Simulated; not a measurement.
**GeAsH4 (doublet): one geometry, many settings at a displaced geometry (v2)**

What do other methods and options give for GeAsH4 (doublet) at this geometry, and how long do they take?

Method: the settings change from run to run; program: unnamed code, Gaussian basis.

18 further runs of the same task are left out: 10 that didn't finish, 8 set aside as unsound or not needed.

**1. What is computed**

The geometry is a PBE0/def2-TZVP stationary point (not a proven minimum) with its atoms shifted at random (size 0.100 Å). No spin-orbit coupling is included. The filled d shell of Ge, As may be among the frozen orbitals whatever the setting's name suggests; the logs give the count.

6 atoms, charge 0, spin multiplicity 2.

Atoms are counted from 1 here; the program's logs count them from 0.

Bond lengths: Ge1–As2 2.406 Å, Ge1–H3 1.491 Å, Ge1–H4 1.619 Å, As2–H5 1.577 Å, As2–H6 1.342 Å. Angles: As2–Ge1–H3 111.6°, As2–Ge1–H4 110.8°, H3–Ge1–H4 110.8°, Ge1–As2–H5 99.7°, Ge1–As2–H6 101.0°, H5–As2–H6 99.2°.

**2. BCCD(T) on ROHF/STO-3G**

in.yaml reads:

```yaml
crystal:
  periodic: [false, false, false]
  atoms:
    - {symbol: Ge, position_ang: [0.021817, -0.002322, 1.216775]}
    - {symbol: As, position_ang: [-0.015374, 0.006337, -1.188660]}
    - {symbol: H, position_ang: [0.672306, 1.224440, 1.759297]}
    - {symbol: H, position_ang: [0.752326, -1.334835, 1.776583]}
    - {symbol: H, position_ang: [-0.987256, -1.209427, -1.444207]}
    - {symbol: H, position_ang: [-0.866900, 1.016094, -1.427193]}
basis:
  gaussian: {orbitals: STO-3G, point_charges: [{charge: 1.00, position_ang: [5.569, 0.179, -0.619]}]}
magnetization: {spin_polarized: false, initial_magnetization: 1}
correlation: {method: bccd_t, electrons: outside_noble_gas}
scf: {omitted_lower_state_checks: [cluster_reference]}
```

Started as:

```sh
$ dft run in.yaml --threads 1 --pin off --events-out ev --progress --plain --max-ram 2393MiB
```

What it wrote:

```text
Functional definition: HF
  name "HF"
  cite "Fock, Z. Phys. 61, 126 (1930) doi:10.1007/BF01340294"
  parent pbe
  exchange = exact_x
  correlation = 0
these checks for a lower state are left out or cut short: cluster_reference
409 factors; integrals over basis functions are off by at most 2.5e-5 eV
mean field evaluation 1: about -116010.5976 eV, gradient 7.4e0 eV
mean field evaluation 2: about -116010.6039 eV, gradient 7.5e0 eV
mean field evaluation 4: about -116011.1197 eV, gradient 3.8e-1 eV
mean field evaluation 8: about -116011.1211 eV, gradient 1.9e-6 eV
mean field -116011.12112504 eV, -4263.3300661830 hartree, gradient 3.9e-6 eV, S^2 0.750000; 0 other end points of the search recorded, 0 dependent functions left out
28 core orbitals not correlated, not the lowest: weight in the atoms' cores, before any rotation towards them, 0.636 or more for the frozen orbitals, at most 0.361 for the correlated occupied ones
reference -116011.12112504 eV, -4263.3300661830 hartree; 7, 6 occupied and 5, 6 virtual orbitals, 409 factors
second order -1.54377243 eV of doubles, -0.00635901 eV of singles
cycle   1  -2.05764405 eV  change   -5.1e-1 eV  update   6.5e-2
cycle   2  -2.34716091 eV  change   -2.9e-1 eV  update   2.7e-2
cycle   3  -2.35182907 eV  change   -4.7e-3 eV  update   5.7e-3
cycle   4  -2.35276254 eV  change   -9.3e-4 eV  update   1.9e-3
cycle   5  -2.35266467 eV  change    9.8e-5 eV  update   7.3e-4
cycle   6  -2.35239586 eV  change    2.7e-4 eV  update   2.6e-4
cycle   7  -2.35253599 eV  change   -1.4e-4 eV  update   7.4e-5
cycle   8  -2.35257573 eV  change   -4.0e-5 eV  update   2.7e-5
cycle   9  -2.35255551 eV  change    2.0e-5 eV  update   1.1e-5
cycle  10  -2.35256033 eV  change   -4.8e-6 eV  update   3.8e-6
perturbative correction -0.01781756 eV, -0.0006547832 hartree
Total energy: -116013.49150292 eV, -4263.4171759636 hartree
Checks for a lower state left out: cluster_reference
```

Wall time 2 s (1 thread of Intel Xeon at 2.50GHz, shared host).

From the report: correlation -2.3704 eV; largest double amplitude 0.06.

**3. CASSCF(11,7)/STO-3G**

Changes to in.yaml since step 2:

```diff
@@ -10,5 +10,4 @@
 basis:
-  gaussian: {orbitals: STO-3G, point_charges: [{charge: 1.00, position_ang: [5.569, 0.179, -0.619]}]}
+  gaussian: {orbitals: STO-3G}
 magnetization: {spin_polarized: false, initial_magnetization: 1}
-correlation: {method: bccd_t, electrons: outside_noble_gas}
-scf: {omitted_lower_state_checks: [cluster_reference]}
+correlation: {active_space: {window: {electrons: 11, orbitals: 7}, states: [{multiplicity: 2, weights: [1, 0.5, 0.5, 1]}]}}
```

Same command.

What it wrote:

```text
Functional definition: HF
  name "HF"
  cite "Fock, Z. Phys. 61, 126 (1930) doi:10.1007/BF01340294"
  parent pbe
  exchange = exact_x
  correlation = 0
531 factors; integrals over basis functions are off by at most 4.7e-8 eV
mean field evaluation 1: about -116010.4892 eV, gradient 7.3e0 eV
mean field evaluation 2: about -116010.4967 eV, gradient 7.3e0 eV
mean field evaluation 4: about -116011.0017 eV, gradient 3.7e-1 eV
mean field evaluation 8: about -116011.0032 eV, gradient 2.2e-6 eV
mean field -116011.00321095 eV, -4263.3257329202 hartree, gradient 4.0e-6 eV, S^2 0.750000; 0 other end points of the search recorded, 0 dependent functions left out
reference -116011.00321095 eV, -4263.3257329202 hartree; 35, 34 occupied and 5, 6 virtual orbitals, 531 factors
state -116011.30193581 eV, -4263.3367108563 hartree
state -116006.42356462 eV, -4263.1574340219 hartree
state -116004.37598504 eV, -4263.0821868599 hartree
state -116003.96116889 eV, -4263.0669426476 hartree
Total energy: -116006.88762651 eV, -4263.1744879816 hartree
```

Run time: 24 s. Hardware: 1 thread of Intel Xeon at 2.50GHz, shared host.

From the report: 147 determinants; active occupations (of the averaged states) 2.00, 2.00, 1.99, 1.79, 1.77, 1.13, 0.33.

**4. CCSD(T) on UHF/6-31G**

Changes to in.yaml since step 3:

```diff
@@ -10,4 +10,7 @@
 basis:
-  gaussian: {orbitals: STO-3G}
-magnetization: {spin_polarized: false, initial_magnetization: 1}
-correlation: {active_space: {window: {electrons: 11, orbitals: 7}, states: [{multiplicity: 2, weights: [1, 0.5, 0.5, 1]}]}}
+  gaussian: {orbitals: 6-31G}
+magnetization: {spin_polarized: true, initial_magnetization: 1}
+correlation: {method: ccsd_t, electrons: outside_noble_gas}
+accuracy: high
+scf: {lower_state_search: full}
+output: {forces: true}
```

The command is unchanged.

What it wrote, cut to the lines that bear on the results:

```text
Functional definition: HF
  name "HF"
  cite "Fock, Z. Phys. 61, 126 (1930) doi:10.1007/BF01340294"
  parent pbe
[...]
1179 factors; integrals over basis functions are off by at most 1.3e-8 eV
[...]
mean field -117311.82782705 eV, -4311.1301558311 hartree, gradient 8.6e-8 eV, S^2 0.755881; 3 other end points of the search recorded, 0 dependent functions left out
28 core orbitals not correlated: weight in the atoms' cores, before any rotation towards them, 0.998 or more for the frozen orbitals, at most 0.001 for the correlated occupied ones
reference -117311.82782705 eV, -4311.1301558311 hartree; 7, 6 occupied and 31, 32 virtual orbitals, 1179 factors
second order -2.77281695 eV of doubles, -0.00000000 eV of singles
cycle   1  -3.36195810 eV  change   -5.9e-1 eV  update   6.9e-2
[...]
cycle  23  -3.66261638 eV  change   -1.1e-9 eV  update   1.3e-9
perturbative correction -0.06650073 eV, -0.0024438567 hartree
[...]
Total energy: -117315.55694416 eV, -4311.2671983573 hartree
Atom 0 at     0.021817    -0.002322     1.216775 Å, force    -0.608976    -1.658427     0.673950 eV/Å
Atom 1 at    -0.015374     0.006337    -1.188660 Å, force     3.383296    -4.352852    -0.042696 eV/Å
Atom 2 at     0.672306     1.224440     1.759297 Å, force     0.693168     1.079206     0.424959 eV/Å
Atom 3 at     0.752326    -1.334835     1.776583 Å, force    -0.216546     0.586419    -0.304823 eV/Å
Atom 4 at    -0.987256    -1.209427    -1.444207 Å, force     0.220755     0.532854     0.124225 eV/Å
Atom 5 at    -0.866900     1.016094    -1.427193 Å, force    -3.471696     3.812800    -0.875615 eV/Å
Dipole moment:    -0.189794     0.102358     0.010636 e Å
```

Run time: 47 s. Hardware: 1 thread of Intel Xeon at 2.50GHz, shared host; peak memory 0.28 GiB.

From the report: ⟨S²⟩ of the determinant 0.756 (pure doublet: 0.75); correlation -3.7291 eV; T1 0.014; largest double amplitude 0.04.

**5. BCCD on ROHF/cc-pVDZ**

Changes to in.yaml since step 4:

```diff
@@ -10,7 +10,6 @@
 basis:
-  gaussian: {orbitals: 6-31G}
-magnetization: {spin_polarized: true, initial_magnetization: 1}
-correlation: {method: ccsd_t, electrons: outside_noble_gas}
+  gaussian: {orbitals: cc-pVDZ}
+magnetization: {spin_polarized: false, initial_magnetization: 1}
+correlation: {method: bccd, electrons: outside_noble_gas}
 accuracy: high
-scf: {lower_state_search: full}
 output: {forces: true}
```

The command is unchanged.

What it wrote, cut to the lines that bear on the results:

```text
Functional definition: HF
  name "HF"
  cite "Fock, Z. Phys. 61, 126 (1930) doi:10.1007/BF01340294"
  parent pbe
[...]
1632 factors; integrals over basis functions are off by at most 4.6e-9 eV
[...]
mean field -117329.56655710 eV, -4311.7820421367 hartree, gradient 1.0e-8 eV, S^2 0.750000; 0 other end points of the search recorded, 0 dependent functions left out
28 core orbitals not correlated: weight in the atoms' cores, before any rotation towards them, 0.999 or more for the frozen orbitals, at most 0.000 for the correlated occupied ones
reference -117329.56655710 eV, -4311.7820421367 hartree; 7, 6 occupied and 39, 40 virtual orbitals, 1632 factors
second order -5.32727283 eV of doubles, -0.03324791 eV of singles
cycle   1  -6.19296552 eV  change   -8.3e-1 eV  update   7.3e-2
[...]
cycle  25  -6.48842959 eV  change   4.3e-11 eV  update  7.0e-10
[...]
Total energy: -117336.05498668 eV, -4312.0204875261 hartree
Atom 0 at     0.021817    -0.002322     1.216775 Å, force    -0.593554    -1.727543     0.428098 eV/Å
Atom 1 at    -0.015374     0.006337    -1.188660 Å, force     3.350118    -4.557796     0.053566 eV/Å
Atom 2 at     0.672306     1.224440     1.759297 Å, force     0.630093     0.883014     0.329396 eV/Å
Atom 3 at     0.752326    -1.334835     1.776583 Å, force    -0.321705     0.856897    -0.429327 eV/Å
Atom 4 at    -0.987256    -1.209427    -1.444207 Å, force     0.396538     0.860035     0.313741 eV/Å
Atom 5 at    -0.866900     1.016094    -1.427193 Å, force    -3.461489     3.685393    -0.695474 eV/Å
Dipole moment:    -0.125590     0.079209    -0.028092 e Å
```

It took 87 s on 1 thread of Intel Xeon at 2.50GHz, shared host; peak memory 0.58 GiB.

From the report: correlation -6.4884 eV; largest double amplitude 0.03.

**6. The runs in one table**

Where basis and cores are those of an earlier UCCSDT(Q)/cc-pVDZ run (-117336.2771 eV), and the state is the same kind, the miss against it is given.

| level | correlated | functions | energy (eV) | from UCCSDT(Q) (meV) | time |
| --- | --- | --- | --- | --- | --- |
| BCCD(T) on ROHF/STO-3G (beside a point charge) | outside noble gas | 40 | -116013.4915 |  | 2 s |
| CASSCF(11,7)/STO-3G (mean of several states) |  | 40 | -116006.8876 |  | 24 s |
| CCSD(T) on UHF/6-31G | outside noble gas | 66 | -117315.5569 |  | 47 s |
| BCCD on ROHF/cc-pVDZ | outside noble gas | 74 | -117336.0550 | 222.1 | 87 s |

**7. What came out**

```
quantity                                                value
    runs                                                    4
quickest  BCCD(T) on ROHF/STO-3G (beside a point charge), 2 s
 slowest                           BCCD on ROHF/cc-pVDZ, 87 s
```

Total energies in different bases, with other cores or another treatment of relativity can't be set against each other. BCCD on ROHF/cc-pVDZ took 44 times as long as BCCD(T) on ROHF/STO-3G (beside a point charge); the jobs differ in more than the method.
